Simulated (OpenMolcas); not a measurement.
# Tc²⁺ among point charges: CASSCF and CASPT2 levels and susceptibility, part 2 of 2

Aim: the splitting of the states of Tc²⁺ in the field of 4 point charges, its lowest levels with spin-orbit coupling and its magnetic susceptibility.

OpenMolcas 26.06; ANO-RCC-VDZP, DKH2, active space 5 electrons in 5 orbitals (4d), orbitals: per spin and parity. Surroundings: 4 point charges of -2 e arranged as a tetrahedron (Td), 2.11 Å from the ion.

### 7 CASPT2: IPEA 0.25, imaginary shift 0.1 (closed shells correlated: 4s 4p)

Contents of a.inp:

```
>>> COPY JOB001 $Project.JobIph
&CASPT2
Multistate=1 1
Frozen=14
IPEA=0.25
Imaginary=0.1
MaxIter=60
WThr=0.0 0.3 0.05
PrWF=0.5
NoMix
>>> COPY JOB002 $Project.JobIph
&CASPT2
Multistate=24 1 2 3 4 5 6 7 8 9 10 11 12 13 14 15 16 17 18 19 20 21 22
23 24
NoMult
Frozen=14
IPEA=0.25
Imaginary=0.1
MaxIter=60
WThr=0.0 0.3 0.05
PrWF=0.5
NoMix
>>> COPY JOB003 $Project.JobIph
&CASPT2
Multistate=75 1 2 3 4 5 6 7 8 9 10 11 12 13 14 15 16 17 18 19 20 21 22
23 24 25 26 27 28 29 30 31 32 33 34 35 36 37 38 39 40 41 42 43 44 45 46
47 48 49 50 51 52 53 54 55 56 57 58 59 60 61 62 63 64 65 66 67 68 69 70
71 72 73 74 75
NoMult
Frozen=14
IPEA=0.25
Imaginary=0.1
MaxIter=60
WThr=0.0 0.3 0.05
PrWF=0.5
NoMix
```

Log:

```text
Orbital specifications:
      -----------------------

      Symmetry species                           1
                                                 a
      Frozen orbitals                           14
      Inactive orbitals                          4
      Active orbitals                            5
      Secondary orbitals                        20
      Deleted orbitals                           0
      Number of basis functions                 43
Type of calculation                        SS-CASPT2
      Fock operator                              state-specific
      IPEA shift                                 0.25
      Real shift                                 0.00
      Imaginary shift                            0.10
      The input orbitals will be transformed to quasi-canonical
Reference energy:       -4285.8135828609
      E2 (Non-variational):      -0.2499869611
      Shift correction:          -0.0002448843
      E2 (Variational):          -0.2502318454
      Total energy:           -4286.0638147063
      Residual norm:              0.0000009316
      Reference weight:           0.93766
      Contributions to the CASPT2 correlation energy
      Active & Virtual Only:         -0.0569155271
      One Inactive Excited:          -0.1210158281
      Two Inactive Excited:          -0.0720556060
::    CASPT2 Root  1     Total energy:  -4286.06381471
Orbital specifications:
      -----------------------

      Symmetry species                           1
                                                 a
      Frozen orbitals                           14
      Inactive orbitals                          4
      Active orbitals                            5
      Secondary orbitals                        20
      Deleted orbitals                           0
      Number of basis functions                 43
Type of calculation                        SS-CASPT2
      Fock operator                              state-specific
      IPEA shift                                 0.25
      Real shift                                 0.00
      Imaginary shift                            0.10
      The input orbitals will be transformed to quasi-canonical
Reference energy:       -4285.7129890323
      E2 (Non-variational):      -0.2596082058
      Shift correction:          -0.0003526985
      E2 (Variational):          -0.2599609044
      Total energy:           -4285.9729499366
      Residual norm:              0.0000003305
      Reference weight:           0.93278
      Contributions to the CASPT2 correlation energy
      Active & Virtual Only:         -0.0630433794
      One Inactive Excited:          -0.1230087678
      Two Inactive Excited:          -0.0735560586
Reference energy:       -4285.7129890323
      E2 (Non-variational):      -0.2597535738
      Shift correction:          -0.0003568375
      E2 (Variational):          -0.2601104114
      Total energy:           -4285.9730994436
      Residual norm:              0.0000003400
      Reference weight:           0.93262
      Contributions to the CASPT2 correlation energy
      Active & Virtual Only:         -0.0631416602
      One Inactive Excited:          -0.1230405941
      Two Inactive Excited:          -0.0735713196
::    CASPT2 Root  1     Total energy:  -4285.97294994
::    CASPT2 Root  2     Total energy:  -4285.97309944
::    CASPT2 Root  3     Total energy:  -4285.97241844
::    CASPT2 Root  4     Total energy:  -4285.97264119
::    CASPT2 Root  5     Total energy:  -4285.97264467
::    CASPT2 Root  6     Total energy:  -4285.97268322
::    CASPT2 Root  7     Total energy:  -4285.96918007
::    CASPT2 Root  8     Total energy:  -4285.96992275
::    CASPT2 Root  9     Total energy:  -4285.96990332
::    CASPT2 Root 10     Total energy:  -4285.95667131
::    CASPT2 Root 11     Total energy:  -4285.95639112
::    CASPT2 Root 12     Total energy:  -4285.95668534
::    CASPT2 Root 13     Total energy:  -4285.95207167
::    CASPT2 Root 14     Total energy:  -4285.95258697
::    CASPT2 Root 15     Total energy:  -4285.95205591
::    CASPT2 Root 16     Total energy:  -4285.95279398
::    CASPT2 Root 17     Total energy:  -4285.95292180
::    CASPT2 Root 18     Total energy:  -4285.91543361
::    CASPT2 Root 19     Total energy:  -4285.91517353
::    CASPT2 Root 20     Total energy:  -4285.91451014
::    CASPT2 Root 21     Total energy:  -4285.91060704
::    CASPT2 Root 22     Total energy:  -4285.91049478
::    CASPT2 Root 23     Total energy:  -4285.91017305
::    CASPT2 Root 24     Total energy:  -4285.91015998
Orbital specifications:
      -----------------------

      Symmetry species                           1
                                                 a
      Frozen orbitals                           14
      Inactive orbitals                          4
      Active orbitals                            5
      Secondary orbitals                        20
      Deleted orbitals                           0
      Number of basis functions                 43
Type of calculation                        SS-CASPT2
      Fock operator                              state-specific
      IPEA shift                                 0.25
      Real shift                                 0.00
      Imaginary shift                            0.10
      The input orbitals will be transformed to quasi-canonical
Reference energy:       -4285.6704105319
      E2 (Non-variational):      -0.2589842617
      Shift correction:          -0.0002762980
      E2 (Variational):          -0.2592605598
      Total energy:           -4285.9296710917
      Residual norm:              0.0000001131
      Reference weight:           0.93551
      Contributions to the CASPT2 correlation energy
      Active & Virtual Only:         -0.0606384641
      One Inactive Excited:          -0.1272614925
      Two Inactive Excited:          -0.0710843051
Reference energy:       -4285.6704105319
      E2 (Non-variational):      -0.2590866223
      Shift correction:          -0.0002808885
      E2 (Variational):          -0.2593675108
      Total energy:           -4285.9297780427
      Residual norm:              0.0000001363
      Reference weight:           0.93538
      Contributions to the CASPT2 correlation energy
      Active & Virtual Only:         -0.0607426446
      One Inactive Excited:          -0.1272361578
      Two Inactive Excited:          -0.0711078199
::    CASPT2 Root  1     Total energy:  -4285.92967109
::    CASPT2 Root  2     Total energy:  -4285.92977804
::    CASPT2 Root  3     Total energy:  -4285.92979438
::    CASPT2 Root  4     Total energy:  -4285.93079350
::    CASPT2 Root  5     Total energy:  -4285.92892976
::    CASPT2 Root  6     Total energy:  -4285.92844213
::    CASPT2 Root  7     Total energy:  -4285.92858030
::    CASPT2 Root  8     Total energy:  -4285.92786614
::    CASPT2 Root  9     Total energy:  -4285.92807161
::    CASPT2 Root 10     Total energy:  -4285.92790975
::    CASPT2 Root 11     Total energy:  -4285.92754895
::    CASPT2 Root 12     Total energy:  -4285.92734354
::    CASPT2 Root 13     Total energy:  -4285.92542423
::    CASPT2 Root 14     Total energy:  -4285.92144837
::    CASPT2 Root 15     Total energy:  -4285.92165722
::    CASPT2 Root 16     Total energy:  -4285.92190330
::    CASPT2 Root 17     Total energy:  -4285.91786743
::    CASPT2 Root 18     Total energy:  -4285.91774475
::    CASPT2 Root 19     Total energy:  -4285.91195466
::    CASPT2 Root 20     Total energy:  -4285.91210716
::    CASPT2 Root 21     Total energy:  -4285.91202558
::    CASPT2 Root 22     Total energy:  -4285.90937802
::    CASPT2 Root 23     Total energy:  -4285.90779238
::    CASPT2 Root 24     Total energy:  -4285.90767758
::    CASPT2 Root 25     Total energy:  -4285.90767968
::    CASPT2 Root 26     Total energy:  -4285.90035994
::    CASPT2 Root 27     Total energy:  -4285.90048939
::    CASPT2 Root 28     Total energy:  -4285.90027107
::    CASPT2 Root 29     Total energy:  -4285.89940696
::    CASPT2 Root 30     Total energy:  -4285.89703507
```

This run: 11 s of run time, 1 thread of Arm Neoverse V1, shared host.

SS-CASPT2: lowest energy less the reference's lowest, -0.2502 hartree; reference weights 0.914 to 0.938.

Spin-free states, with their symmetry labels:

| state | degeneracy | E (cm-1) | free-ion L (%) |
| --- | --- | --- | --- |
| 6A1 | 1 | 0 | S (100) |
| 4T1 | 3 | 19970 | G (81) |
| 4T2 | 3 | 20007 | G (99) |
| 4E | 2 | 20609 | G (100) |
| 4A1 | 1 | 20770 | G (100) |
| 4T2 | 3 | 23535 | D (96) |
| 4E | 2 | 24352 | D (100) |
| 4T1 | 3 | 24488 | P (81) |
| 2A2 | 1 | 29195 | I (83) |
| 2T2 | 3 | 29424 | I (72) |
| 2T1 | 3 | 29665 | I (89) |
| 2T2 | 3 | 29819 | I (94) |
| 2E | 2 | 29929 | I (92) |
| 2A1 | 1 | 30373 | I (100) |
| 2T2 | 3 | 31197 | D (54) |
| 2E | 2 | 32045 | D (71) |
| 4T1 | 3 | 32652 | F (99) |
| 2T1 | 3 | 33313 | F (77) |
| 4A2 | 1 | 33625 | F (100) |
| 4T2 | 3 | 33698 | F (95) |
| 2A2 | 1 | 33895 | F (83) |
| 2T2 | 3 | 34260 | G (36) |
| 2T1 | 3 | 35871 | H (79) |
| 2E | 2 | 36048 | G (42) |

With spin-orbit coupling:

| E (cm-1) | Degeneracy | Label | 2S+1 | g |
| --- | --- | --- | --- | --- |
| 0 | 2 | Γ7 | 6 | 3.33 3.33 3.33 |
| 0 | 4 | Γ8 | 6 |  |
| 19780 | 4 | Γ8 | 4 |  |
| 19880 | 2 | Γ7 | 4 | 2.51 2.51 2.51 |
| 19890 | 2 | Γ6 | 4 | 1.30 1.30 1.30 |
| 19920 | 4 | Γ8 | 4 |  |
| 19940 | 4 |  | 4 |  |
| 19950 | 2 | Γ6 | 4 | 0.95 0.95 0.95 |
| 20050 | 2 | Γ7 | 4 | 1.48 1.48 1.48 |
| 20090 | 4 | Γ8 | 4 |  |
| 20590 | 2 | Γ7 | 4 | 1.63 1.63 1.63 |
| 20610 | 4 | Γ8 | 4 |  |
| 20620 | 2 | Γ6 | 4 | 2.25 2.25 2.25 |
| 20770 | 4 | Γ8 | 4 |  |
| 22920 | 4 | Γ8 | 4 |  |
| 22940 | 2 | Γ7 | 4 | 1.11 1.11 1.11 |
| 23120 | 4 | Γ8 | 4 |  |
| 23520 | 2 | Γ7 | 4 | 0.85 0.85 0.85 |
| 23550 | 2 | Γ6 | 4 | 0.19 0.19 0.19 |
| 23990 | 4 | Γ8 | 4 |  |
| 24300 | 2 | Γ6 | 4 | 2.43 2.43 2.43 |
| 24860 | 2 | Γ6 | 4 | 1.63 1.63 1.63 |
| 25200 | 4 | Γ8 | 4 |  |
| 25300 | 4 | Γ8 | 4 |  |

Powder χT (cm³ K/mol): 4.37 at 2 K, 4.38 at 5 K, 4.38 at 10 K, 4.38 at 20 K, 4.38 at 50 K, 4.38 at 100 K, 4.38 at 150 K, 4.38 at 200 K, 4.38 at 250 K, 4.38 at 300 K.

A ligand-field fit to the states below 45000 cm-1 gives 10Dq = -2091 cm-1, B = 589 cm-1 and C = 2866 cm-1 (C/B = 4.86), with a deviation of 543 cm-1.

### 8 The methods side by side

A. CASSCF
B. SS-CASPT2, IPEA 0.25, imaginary shift 0.1 (closed shells correlated: 4s 4p)

| method | ground state | first gap with spin-orbit (cm-1) | χT at 300 K |
| --- | --- | --- | --- |
| A | 6A1 | 0.1 | 4.38 |
| B | 6A1 | 0.1 | 4.38 |

### 9 What came out

The summary covers parts 1 to 2.

| quantity | value |
| --- | --- |
| method | SS-CASPT2, IPEA 0.25, imaginary shift 0.1 (closed shells correlated: 4s 4p) |
| spin-free ground state | 6A1, 1-fold in its orbital part |
| lowest level | 2-fold Γ7, g = 3.33, 3.33, 3.33 |
| next level | 0.1 cm⁻¹ |
| χT at 300 K | 4.38 cm³ K/mol |
| effective moment at 300 K | 5.92 μB |

Cost by method:

| method | time of its own steps | time with the reference |
| --- | --- | --- |
| A. CASSCF | 27 s | 27 s |
| B. SS-CASPT2, IPEA 0.25, imaginary shift 0.1, +4s 4p | 11 s | 38 s |

Times are of one thread on a shared host.

What this shows: The spin-free ground state (6A1) comes to 100 % from free-ion S terms and keeps the highest spin of the shell. χT at 300 K is 4.38, against 4.39 cm³ K/mol for the spin alone, as a half-filled shell (L = 0) has no orbital moment. An active space of the d shell alone favours high spin; real ions in strong fields can be low spin. A ligand-field fit to the states below 45000 cm-1 gives 10Dq = -2091 cm-1, B = 589 cm-1 and C = 2866 cm-1 (C/B = 4.86), with a deviation of 543 cm-1. CASPT2 does not keep the components of a term degenerate, and the means are used. The field of point charges can differ much from that of real complexes. Point charges carry no covalency, so the field is a model and not that of real ligands.
